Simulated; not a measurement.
# Cu: energy over volume and cell shape, part 2 of 2

A grid of calculations on Cu (Fm-3m, No. 225; 1 atom in the cell), to see where the energy is lowest and how it rises around there.

DFT PBEsol, scalar-relativistic, plane waves, PAW. The steps go on from the part before.

### Step 6. The run at (9.50 Å³, 0.734)

input.yaml reads:

```yaml
crystal:
  lattice:
    - [0.0, 1.8633249451, 1.3682395072]
    - [1.8633249451, 0.0, 1.3682395072]
    - [1.8633249451, 1.8633249451, 0.0]
  atoms:
    - { symbol: Cu, position: [0.0, 0.0, 0.0] }
basis:
  ecutwfc: 520.0
kpoints:
  mp_grid: { grid: [24, 24, 24] }
hamiltonian:
  xc: pbesol
  pseudopotentials: { kind: paw, paw: { folder: soft_1 } }
scf:
  occupations: { method: gaussian, width: 0.15 }
output:
  forces: true
  stress: true
  eigenvalues: true
```

The run is started by

```
$ dft run input.yaml --threads 1 --pin off --max-ram 2048MiB --backend cpu --events-out ev --progress --plain --runs-dir out
```

The log of the run, cut to the lines that bear on the results:

```text
[...]
SCF converged after 8 iterations
Free energy (F): -6588.522153 eV
[...]
E sigma→0 (E₀):  -6588.520580 eV
Entropy (-TS):   -0.003144 eV (-3.144 meV/atom)
Fermi energy:    21.352260 eV
[...]
--- Forces (eV/Å), atoms counted from 1 ---
  atom   1  Cu     0.00000000    -0.00000000    -0.00000000
[...]
--- Stress (GPa, compression-positive) ---
       45.922051       0.000000       0.000000
        0.000000      45.922051       0.000000
        0.000000       0.000000      46.429126
  P = ⅓ Tr σ = 46.0911 GPa (460.911 kbar)
--- Band table (eV; the first three rows and the last of 1063) ---
  k-point 0: bands = ["-91.5784", "-48.9620", "-48.9620", "-48.9589", "10.0581", "17.3464", "17.3464", "17.5430", "18.7126", "18.9209", "47.8620", "48.7408", "48.7408", "53.1231"]
[...]
```

It took 23 s on 1 thread of Arm Neoverse N1, shared host; peak memory 0.46 GiB.

Energy on the map's scale: 262 meV/atom.

### Step 7. Grid point (9.50 Å³, 1.109)

input.yaml: that of step 6 with these lines changed.

```diff
@@ -2,5 +2,5 @@
   lattice:
-    - [0.0, 1.8633249451, 1.3682395072]
-    - [1.8633249451, 0.0, 1.3682395072]
-    - [1.8633249451, 1.8633249451, 0.0]
+    - [0.0, 1.6243060989, 1.8005433106]
+    - [1.6243060989, 0.0, 1.8005433106]
+    - [1.6243060989, 1.6243060989, 0.0]
   atoms:
```

The run is started by

```
$ dft run input.yaml --threads 1 --pin off --max-ram 2048MiB --backend cpu --events-out ev --progress --plain --runs-dir out
```

The log of the run, cut to the lines that bear on the results:

```text
[...]
SCF converged after 9 iterations
Free energy (F): -6588.541118 eV
[...]
E sigma→0 (E₀):  -6588.539700 eV
Entropy (-TS):   -0.002837 eV (-2.837 meV/atom)
Fermi energy:    21.356062 eV
[...]
--- Forces (eV/Å), atoms counted from 1 ---
  atom   1  Cu    -0.00000000     0.00000000     0.00000000
[...]
--- Stress (GPa, compression-positive) ---
       51.185532       0.000000       0.000000
        0.000000      51.185532       0.000000
        0.000000      -0.000000      35.863906
  P = ⅓ Tr σ = 46.0783 GPa (460.783 kbar)
--- Band table (eV; the first three rows and the last of 1063) ---
  k-point 0: bands = ["-91.5771", "-48.9686", "-48.9575", "-48.9575", "10.0557", "17.0333", "17.7764", "17.7764", "18.2644", "19.0187", "45.8415", "49.0615", "50.3377", "50.3377"]
[...]
```

Wall time 33 s (1 thread of Arm Neoverse N1, shared host); peak memory 0.46 GiB.

Energy on the map's scale: 243 meV/atom.

### Step 8. Grid point (9.50 Å³, 0.662)

input.yaml: that of step 7 with these lines changed.

```diff
@@ -2,5 +2,5 @@
   lattice:
-    - [0.0, 1.6243060989, 1.8005433106]
-    - [1.6243060989, 0.0, 1.8005433106]
-    - [1.6243060989, 1.6243060989, 0.0]
+    - [0.0, 1.928440896, 1.2773992495]
+    - [1.928440896, 0.0, 1.2773992495]
+    - [1.928440896, 1.928440896, 0.0]
   atoms:
```

The run is started by

```
$ dft run input.yaml --threads 1 --pin off --max-ram 2048MiB --backend cpu --events-out ev --progress --plain --runs-dir out
```

The log of the run, cut to the lines that bear on the results:

```text
Warning: <dir> the record states the generating functional pbe (its physics header spells it `PBE`), which answers neither for hamiltonian.xc's functional nor for the pbesol family's — results may be inconsistent (PPs are generated against a specific XC)
Warning: RAYON_NUM_THREADS=1 ignored (pool sized by the plan → 1); use --threads N
[...]
[... 3 set-up lines as earlier in the session ...]
[...]
Crystal: 1 atoms, lattice volume = 9.501 Å³
Basis set: ecut = 520 eV, 241 PW (Γ), exchange–correlation on 36×36×48 points (8 copies of the dense FFT grid, shifted against one another)
Bands: 14, of which v1, the nominal top of the filled ones, is band 10 counted from 1 (9 counted from 0)
[... 2 set-up lines as earlier in the session ...]
k-points: 1063 of 13824
[...]
SCF iter   1: F=—  HF=-6589.624088 eV  |F-HF|=—  |Δ(HF+E_count)|=         —  Δρ=3.11e-1  dr2=5.23e0  ethr=3.10e-3  ⟨swp⟩=5.0  Hψ=79260  notcnv=0
[...]
SCF iter   8: F=-6588.520684 eV  HF=-6588.520684 eV  |F-HF|=3.27e-9  |Δ(HF+E_count)|=   1.64e-7  Δρ=1.48e-5  dr2=1.20e-8  ethr=5.26e-10  ⟨swp⟩=5.1  Hψ=61198  notcnv=0
[...]
SCF converged after 8 iterations
Free energy (F): -6588.520684 eV
[...]
E sigma→0 (E₀):  -6588.518994 eV
Entropy (-TS):   -0.003381 eV (-3.381 meV/atom)
Fermi energy:    21.343253 eV
[...]
--- Forces (eV/Å), atoms counted from 1 ---
  atom   1  Cu    -0.00000000    -0.00000000     0.00000000
[...]
--- Stress (GPa, compression-positive) ---
       45.674058      -0.000000       0.000000
       -0.000000      45.674058       0.000000
        0.000000       0.000000      47.241248
  P = ⅓ Tr σ = 46.1965 GPa (461.965 kbar)
--- Band table (eV; the first three rows and the last of 1063) ---
  k-point 0: bands = ["-91.5804", "-48.9674", "-48.9606", "-48.9606", "10.0582", "17.1764", "17.5450", "17.5450", "18.5978", "18.9962", "47.7657", "47.7657", "49.6862", "52.8112"]
[...]
```

Run time: 24 s. Hardware: 1 thread of Arm Neoverse N1, shared host; peak memory 0.46 GiB.

That is 264 meV/atom from the zero.

### Step 9. Grid point (9.50 Å³, 1.000)

input.yaml: that of step 8 with these lines changed.

```diff
@@ -2,5 +2,5 @@
   lattice:
-    - [0.0, 1.928440896, 1.2773992495]
-    - [1.928440896, 0.0, 1.2773992495]
-    - [1.928440896, 1.928440896, 0.0]
+    - [0.0, 1.6810466834, 1.6810466834]
+    - [1.6810466834, 0.0, 1.6810466834]
+    - [1.6810466834, 1.6810466834, 0.0]
   atoms:
```

The run is started by

```
$ dft run input.yaml --threads 1 --pin off --max-ram 2048MiB --backend cpu --events-out ev --progress --plain --runs-dir out
```

The log of the run, cut to the lines that bear on the results:

```text
Warning: <dir> the record states the generating functional pbe (its physics header spells it `PBE`), which answers neither for hamiltonian.xc's functional nor for the pbesol family's — results may be inconsistent (PPs are generated against a specific XC)
Warning: RAYON_NUM_THREADS=1 ignored (pool sized by the plan → 1); use --threads N
[...]
[... 3 set-up lines as earlier in the session ...]
[...]
Crystal: 1 atoms, lattice volume = 9.501 Å³
Basis set: ecut = 520 eV, 259 PW (Γ), exchange–correlation on 36×36×36 points (8 copies of the dense FFT grid, shifted against one another)
Bands: 14, of which v1, the nominal top of the filled ones, is band 10 counted from 1 (9 counted from 0)
[... 1 set-up line as earlier in the session ...]
Space group: Fm-3m (ITA 225), of the structure as read, at distance tolerance 2.1e-5 Å
k-points: 413 of 13824
[...]
SCF iter   1: F=—  HF=-6589.687977 eV  |F-HF|=—  |Δ(HF+E_count)|=         —  Δρ=3.17e-1  dr2=5.43e0  ethr=3.10e-3  ⟨swp⟩=5.0  Hψ=31402  notcnv=0
[...]
SCF iter   7: F=-6588.569378 eV  HF=-6588.569378 eV  |F-HF|=4.14e-10  |Δ(HF+E_count)|=   3.00e-8  Δρ=3.89e-6  dr2=8.25e-10  ethr=2.00e-11  ⟨swp⟩=3.0  Hψ=15333  notcnv=0
[...]
SCF converged after 7 iterations
Free energy (F): -6588.569378 eV
[...]
E sigma→0 (E₀):  -6588.567781 eV
Entropy (-TS):   -0.003192 eV (-3.192 meV/atom)
Fermi energy:    21.342287 eV
[...]
--- Forces (eV/Å), atoms counted from 1 ---
  atom   1  Cu    -0.00000000    -0.00000000     0.00000000
[...]
--- Stress (GPa, compression-positive) ---
       45.220166       0.000000      -0.000000
        0.000000      45.220166       0.000000
        0.000000      -0.000000      45.220166
  P = ⅓ Tr σ = 45.2202 GPa (452.202 kbar)
--- Band table (eV; the first three rows and the last of 413) ---
  k-point 0: bands = ["-91.5715", "-48.9581", "-48.9581", "-48.9581", "10.0525", "17.5064", "17.5064", "17.5064", "18.6863", "18.6863", "45.6095", "49.8651", "49.8651", "49.8651"]
[...]
```

It took 8.8 s on 1 thread of Arm Neoverse N1, shared host; peak memory 0.34 GiB.

Energy on the map's scale: 215 meV/atom.

### Step 10. Point (9.50 Å³, 0.814)

input.yaml: that of step 9 with these lines changed.

```diff
@@ -2,5 +2,5 @@
   lattice:
-    - [0.0, 1.6810466834, 1.6810466834]
-    - [1.6810466834, 0.0, 1.6810466834]
-    - [1.6810466834, 1.6810466834, 0.0]
+    - [0.0, 1.8004846562, 1.4654144617]
+    - [1.8004846562, 0.0, 1.4654144617]
+    - [1.8004846562, 1.8004846562, 0.0]
   atoms:
```

The run is started by

```
$ dft run input.yaml --threads 1 --pin off --max-ram 2048MiB --backend cpu --events-out ev --progress --plain --runs-dir out
```

The log of the run, cut to the lines that bear on the results:

```text
[...]
SCF converged after 8 iterations
Free energy (F): -6588.531728 eV
[...]
E sigma→0 (E₀):  -6588.530040 eV
Entropy (-TS):   -0.003376 eV (-3.376 meV/atom)
Fermi energy:    21.357233 eV
[...]
--- Forces (eV/Å), atoms counted from 1 ---
  atom   1  Cu     0.00000000     0.00000000     0.00000000
[...]
--- Stress (GPa, compression-positive) ---
       44.693221       0.000000       0.000000
        0.000000      44.693221      -0.000000
        0.000000       0.000000      48.733252
  P = ⅓ Tr σ = 46.0399 GPa (460.399 kbar)
--- Band table (eV; the first three rows and the last of 1063) ---
  k-point 0: bands = ["-91.5784", "-48.9645", "-48.9645", "-48.9564", "10.0569", "17.2711", "17.2711", "17.9280", "18.3568", "19.0399", "46.5933", "49.1936", "49.1936", "52.2518"]
[...]
```

It took 25 s on 1 thread of Arm Neoverse N1, shared host; peak memory 0.45 GiB.

On the map this point reads 253 meV/atom.

### Step 11. Energy over the grid

35 points were computed. Energies in meV/atom, from the relaxed crystal:

```csv
"c/a of the conventional cell ↓, volume per atom (Å³) →",9.50,10.41,11.31,12.22,13.12
1.109,243,69,21,50,128
1.000,215,45,0,32,113
0.902,231,59,12,43,122
0.814,253,78,30,59,137
0.734,262,88,39,69,145
0.662,264,89,40,68,145
0.598,289,106,51,74,147
```

On the same grid, pressure (GPa):

```
c/a of the conventional cell ↓, volume per atom (Å³) →  9.50  10.41  11.31  12.22  13.12
                                                 1.109    46     18      1    −10    −17
                                                 1.000    45     17      0    −11    −17
                                                 0.902    46     18      0    −10    −17
                                                 0.814    46     18      1    −10    −17
                                                 0.734    46     18      1    −10    −17
                                                 0.662    46     18      1    −10    −17
                                                 0.598    48     19      2     −9    −16
```

### Step 12. What came out

What follows sums up all 2 parts.

```
              quantity                                                                      value
          lowest point                                              (11.31 Å³, 1.000), 0 meV/atom
highest computed point                            (9.50 Å³, 0.598), 289 meV/atom above the lowest
        pressure (GPa)  −17 at (13.12 Å³, 1.000) to 48 at (9.50 Å³, 0.598); 0 at the lowest point
   time for all points                                            14 min on 1 thread, shared host
```

**Reading.** The lowest computed point is at (11.31 Å³, 1.000), which is the relaxed crystal itself. The highest computed point, (9.50 Å³, 0.598), lies 289 meV/atom above the lowest. Round the minimum the two coordinates are nearly uncoupled. This is the Bain path: at c/a = 0.707 the lattice is bcc. On the nearest line of the grid, c/a = 0.734, the lowest energy is 39 meV/atom.
